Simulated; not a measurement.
# CH₇GaSSi: one molecule under many settings

How do the results and run time of CH₇GaSSi respond when the settings are drawn wide?

The runs use an electronic-structure code, Gaussian basis; the settings change from run to run.

### 1 The geometry

The structure was relaxed beforehand with PBE0-D4 in a triple-zeta def2 set.

SMILES `C[SiH2][S][GaH2]`, 11 atoms, charge 0, spin multiplicity 1.

Atoms are counted from 1 here; the program's logs count them from 0.

Bond lengths: C1–Si2 1.865 Å, C1–H5 1.092 Å, C1–H6 1.093 Å, C1–H7 1.092 Å, Si2–S3 2.145 Å, Si2–H8 1.487 Å, Si2–H9 1.486 Å, S3–Ga4 2.199 Å, Ga4–H10 1.559 Å, Ga4–H11 1.564 Å. Angles: Si2–C1–H5 110.6°, Si2–C1–H6 110.3°, Si2–C1–H7 110.8°, H5–C1–H6 108.5°, H5–C1–H7 108.4°, H6–C1–H7 108.1°, C1–Si2–S3 112.0°, C1–Si2–H8 110.1°, C1–Si2–H9 110.5°, S3–Si2–H8 109.9°, S3–Si2–H9 105.5°, H8–Si2–H9 108.6°, Si2–S3–Ga4 99.5°, S3–Ga4–H10 115.9°, S3–Ga4–H11 117.9°, H10–Ga4–H11 126.3°.

### 2 LC-wPBE/cc-pVTZ-DK

Options: multiplicity 3, density fitting with cc-pVTZ-jkfit.

in.yaml

```yaml
crystal:
  periodic: [false, false, false]
  atoms:
    - {symbol: C, position_ang: [-0.283344, 1.602308, -0.384134]}
    - {symbol: Si, position_ang: [0.861446, 0.186321, -0.787299]}
    - {symbol: S, position_ang: [1.393290, -0.940436, 0.958299]}
    - {symbol: Ga, position_ang: [-0.522247, -1.953450, 1.333064]}
    - {symbol: H, position_ang: [0.160954, 2.252641, 0.372197]}
    - {symbol: H, position_ang: [-0.481875, 2.197343, -1.279818]}
    - {symbol: H, position_ang: [-1.238015, 1.232077, -0.003408]}
    - {symbol: H, position_ang: [0.232645, -0.708540, -1.795164]}
    - {symbol: H, position_ang: [2.144267, 0.694968, -1.339342]}
    - {symbol: H, position_ang: [-0.557252, -2.907281, 2.565961]}
    - {symbol: H, position_ang: [-1.709868, -1.655931, 0.359654]}
basis:
  gaussian: {orbitals: cc-pVTZ-DK, fitting: {mean_field: cc-pVTZ-jkfit}}
magnetization: {spin_polarized: true, initial_magnetization: 2}
hamiltonian: {xc: {name: LC-wPBE}}
output: {forces: true}
```

Run with:

```
$ dft run in.yaml --threads 2 --pin off --events-out ev --progress --plain --max-ram 32768MiB --backend cpu
```

The log of the run (excerpt; [...] marks lines left out):

```text
Functional definition: LC-wPBE
  name "LC-wPBE"
  cite "Vydrov & Scuseria, J. Chem. Phys. 125, 234109 (2006) doi:10.1063/1.2409292"
  cite "Heyd & Scuseria, J. Chem. Phys. 120, 7274 (2004) doi:10.1063/1.1668634"
  cite "Ernzerhof & Perdew, J. Chem. Phys. 109, 3313 (1998) doi:10.1063/1.476928"
  cite "Perdew, Burke & Ernzerhof, Phys. Rev. Lett. 77, 3865 (1996) doi:10.1103/PhysRevLett.77.3865"
  parent pbe
[...]
738 factors; integrals over basis functions are off by at most 7.3e-1 eV
738 factors; integrals over basis functions are off by at most 1.8e-5 eV
[...]
mean field -72792.84259538 eV, -2675.0876246194 hartree, gradient 1.3e-5 eV, S^2 2.014525; 2 other end points of the search recorded, 0 dependent functions left out
[...]
reference -72792.84259539 eV, -2675.0876246198 hartree; 38, 36 occupied and 201, 203 virtual orbitals, 738 factors
Total energy: -72792.84259539 eV, -2675.0876246198 hartree
Relativity: scalar
Atom 0 at    -0.283344     1.602308    -0.384134 Å, force    -0.074485    -0.093216     0.450208 eV/Å
Atom 1 at     0.861446     0.186321    -0.787299 Å, force    -0.195455     0.718051    -1.128979 eV/Å
Atom 2 at     1.393290    -0.940436     0.958299 Å, force     1.778737     0.784533    -0.117470 eV/Å
Atom 3 at    -0.522247    -1.953450     1.333064 Å, force    -2.822134    -1.605192     0.671600 eV/Å
Atom 4 at     0.160954     2.252641     0.372197 Å, force    -0.068400     0.002365    -0.079288 eV/Å
Atom 5 at    -0.481875     2.197343    -1.279818 Å, force     0.162491    -0.168637     0.020977 eV/Å
Atom 6 at    -1.238015     1.232077    -0.003408 Å, force     0.117323     0.016625    -0.023676 eV/Å
Atom 7 at     0.232645    -0.708540    -1.795164 Å, force     0.126145    -0.190540     0.307777 eV/Å
Atom 8 at     2.144267     0.694968    -1.339342 Å, force    -0.008141    -0.074590     0.147267 eV/Å
Atom 9 at    -0.557252    -2.907281     2.565961 Å, force     0.346150     0.421012    -0.356466 eV/Å
Atom 10 at    -1.709868    -1.655931     0.359654 Å, force     0.637768     0.189589     0.108051 eV/Å
Dipole moment:     0.568664     0.831714    -0.493448 e Å
```

It took 18 s on 2 threads of AMD EPYC 7R13, shared host; peak memory 0.95 GiB.

Largest force 3.315 eV/Å, dipole 5.39 D, ⟨S²⟩ 2.015.

### 3 rPW86-PBE/6-31G*

This run has unrestricted orbitals, atoms shaken by 0.15 Å.

in.yaml

```yaml
crystal:
  periodic: [false, false, false]
  atoms:
    - {symbol: C, position_ang: [-0.402405, 1.489080, -0.726253]}
    - {symbol: Si, position_ang: [0.724017, 0.175828, -0.939422]}
    - {symbol: S, position_ang: [1.244258, -0.938251, 1.187714]}
    - {symbol: Ga, position_ang: [-0.515082, -2.009672, 1.253594]}
    - {symbol: H, position_ang: [0.207156, 2.220704, 0.484450]}
    - {symbol: H, position_ang: [-0.676009, 2.014530, -1.297821]}
    - {symbol: H, position_ang: [-1.274372, 1.261175, -0.010298]}
    - {symbol: H, position_ang: [-0.067510, -0.569059, -1.680249]}
    - {symbol: H, position_ang: [1.946465, 0.608999, -1.635238]}
    - {symbol: H, position_ang: [-0.412962, -3.049721, 2.743665]}
    - {symbol: H, position_ang: [-1.588190, -1.567947, 0.282004]}
basis:
  gaussian: {orbitals: "6-31G*"}
magnetization: {spin_polarized: true, initial_magnetization: 0}
hamiltonian: {xc: {name: rPW86-PBE}}
```

Same command.

The log of the run:

```text
Functional definition: rPW86-PBE
  name "rPW86-PBE"
  cite "Murray, Lee & Langreth, J. Chem. Theory Comput. 5, 2754 (2009) doi:10.1021/ct900365q"
  cite "Perdew, Burke & Ernzerhof, Phys. Rev. Lett. 77, 3865 (1996) doi:10.1103/PhysRevLett.77.3865"
  parent pbe
  exchange = rpw86_x
  correlation = pbe_c
1291 factors; their error is unknown
mean field evaluation 1: about -72260.6140 eV, gradient 5.0e1 eV
mean field evaluation 2: about -72239.0854 eV, gradient 7.4e1 eV
mean field evaluation 4: about -72271.7274 eV, gradient 5.6e0 eV
mean field evaluation 8: about -72271.9304 eV, gradient 2.0e-1 eV
mean field evaluation 16: about -72271.8651 eV, gradient 1.7e-4 eV
mean field -72271.86506288 eV, -2655.9420534312 hartree, gradient 8.7e-6 eV, S^2 0.000000; 0 other end points of the search recorded, 0 dependent functions left out
reference -72271.86519254 eV, -2655.9420581962 hartree; 37, 37 occupied and 65, 65 virtual orbitals, 1291 factors
Total energy: -72271.86519254 eV, -2655.9420581962 hartree
```

It took 6 s on 2 threads of AMD EPYC 7R13, shared host.

⟨S²⟩ 0.000.

### 4 SPW92/aug-cc-pVTZ

Options: a grid of angular degree 47.

in.yaml

```yaml
crystal:
  periodic: [false, false, false]
  atoms:
    - {symbol: C, position_ang: [-0.283344, 1.602308, -0.384134]}
    - {symbol: Si, position_ang: [0.861446, 0.186321, -0.787299]}
    - {symbol: S, position_ang: [1.393290, -0.940436, 0.958299]}
    - {symbol: Ga, position_ang: [-0.522247, -1.953450, 1.333064]}
    - {symbol: H, position_ang: [0.160954, 2.252641, 0.372197]}
    - {symbol: H, position_ang: [-0.481875, 2.197343, -1.279818]}
    - {symbol: H, position_ang: [-1.238015, 1.232077, -0.003408]}
    - {symbol: H, position_ang: [0.232645, -0.708540, -1.795164]}
    - {symbol: H, position_ang: [2.144267, 0.694968, -1.339342]}
    - {symbol: H, position_ang: [-0.557252, -2.907281, 2.565961]}
    - {symbol: H, position_ang: [-1.709868, -1.655931, 0.359654]}
basis:
  gaussian: {orbitals: aug-cc-pVTZ, final_grid: {core_spheres: 20, valence_spheres: 16, degree: 47}}
hamiltonian: {xc: {name: SPW92}}
output: {forces: true}
```

Run with:

```
$ dft run in.yaml --threads 2 --pin off --events-out ev --progress --plain --max-ram 32768MiB --backend cuda --devices 0, --max-vram 18GiB
```

The log of the run (excerpt; [...] marks lines left out):

```text
Functional definition: SPW92
  name "SPW92"
  cite "Dirac, Proc. Camb. Phil. Soc. 26, 376 (1930) doi:10.1017/S0305004100016108"
  cite "Slater, Phys. Rev. 81, 385 (1951) doi:10.1103/PhysRev.81.385"
  cite "Perdew & Wang, Phys. Rev. B 45, 13244 (1992) doi:10.1103/PhysRevB.45.13244"
[...]
1753 factors; their error is unknown
[...]
mean field -72083.28849457 eV, -2649.0119923675 hartree, gradient 1.1e-5 eV, S^2 0.000000; 0 other end points of the search recorded, 0 dependent functions left out
[...]
reference -72083.28856721 eV, -2649.0119950371 hartree; 37, 37 occupied and 329, 329 virtual orbitals, 1753 factors
Total energy: -72083.28856721 eV, -2649.0119950371 hartree
Atom 0 at    -0.283344     1.602308    -0.384134 Å, force     0.232115    -0.266184    -0.067700 eV/Å
Atom 1 at     0.861446     0.186321    -0.787299 Å, force    -0.235306     0.169893     0.173271 eV/Å
Atom 2 at     1.393290    -0.940436     0.958299 Å, force    -0.198957    -0.153230     0.105794 eV/Å
Atom 3 at    -0.522247    -1.953450     1.333064 Å, force     0.108274     0.076247    -0.031810 eV/Å
Atom 4 at     0.160954     2.252641     0.372197 Å, force     0.120175     0.153228     0.191111 eV/Å
Atom 5 at    -0.481875     2.197343    -1.279818 Å, force    -0.037863     0.135618    -0.227002 eV/Å
Atom 6 at    -1.238015     1.232077    -0.003408 Å, force    -0.236647    -0.129601     0.103317 eV/Å
Atom 7 at     0.232645    -0.708540    -1.795164 Å, force    -0.090920    -0.143472    -0.125954 eV/Å
Atom 8 at     2.144267     0.694968    -1.339342 Å, force     0.193098     0.060149    -0.062321 eV/Å
Atom 9 at    -0.557252    -2.907281     2.565961 Å, force     0.039978     0.077245    -0.080744 eV/Å
Atom 10 at    -1.709868    -1.655931     0.359654 Å, force     0.106053     0.020105     0.022037 eV/Å
Dipole moment:    -0.277688     0.130151    -0.069066 e Å
```

Run time: 4 s. Hardware: 1 × H100 (card shared with other runs) with 2 threads of AMD EPYC 7R13, shared host; peak host memory 0.91 GiB.

Largest force 0.360 eV/Å, dipole 1.51 D.

### 5 B3LYP5/cc-pVDZ

Set apart from the defaults: finite nuclei, the search for lower states set to off.

in.yaml, as its differences from that of step 4:

```diff
@@ -15,4 +15,4 @@
 basis:
-  gaussian: {orbitals: aug-cc-pVTZ, final_grid: {core_spheres: 20, valence_spheres: 16, degree: 47}}
-hamiltonian: {xc: {name: SPW92}}
-output: {forces: true}
+  gaussian: {orbitals: cc-pVDZ, nuclear_model: gaussian}
+hamiltonian: {xc: {name: B3LYP5}}
+scf: {lower_state_search: off}
```

Run with:

```
$ dft run in.yaml --threads 2 --pin off --events-out ev --progress --plain --max-ram 32768MiB --backend cpu
```

The log of the run (excerpt; [...] marks lines left out):

```text
Functional definition: B3LYP5
  name "B3LYP5"
  cite "Stephens, Devlin, Chabalowski & Frisch, J. Phys. Chem. 98, 11623 (1994) doi:10.1021/j100096a001"
  cite "Becke, Phys. Rev. A 38, 3098 (1988) doi:10.1103/PhysRevA.38.3098"
  cite "Lee, Yang & Parr, Phys. Rev. B 37, 785 (1988) doi:10.1103/PhysRevB.37.785"
  cite "Vosko, Wilk & Nusair, Can. J. Phys. 58, 1200 (1980) doi:10.1139/p80-159"
[...]
1130 factors; integrals over basis functions are off by at most 8.5e-4 eV
[...]
mean field -72237.23580072 eV, -2654.6694515195 hartree, gradient 2.2e-6 eV, S^2 0.000000; 0 other end points of the search recorded, 0 dependent functions left out
reference -72237.23608773 eV, -2654.6694620667 hartree; 37, 37 occupied and 75, 75 virtual orbitals, 1130 factors
Total energy: -72237.23608773 eV, -2654.6694620667 hartree
Checks for a lower state left out: stability, starts, cluster_reference, orbital_swaps, neighbouring_geometries, increment
```

Wall time 1.6 s (2 threads of AMD EPYC 7R13, shared host).

(Part 1 of 2 ends here.)
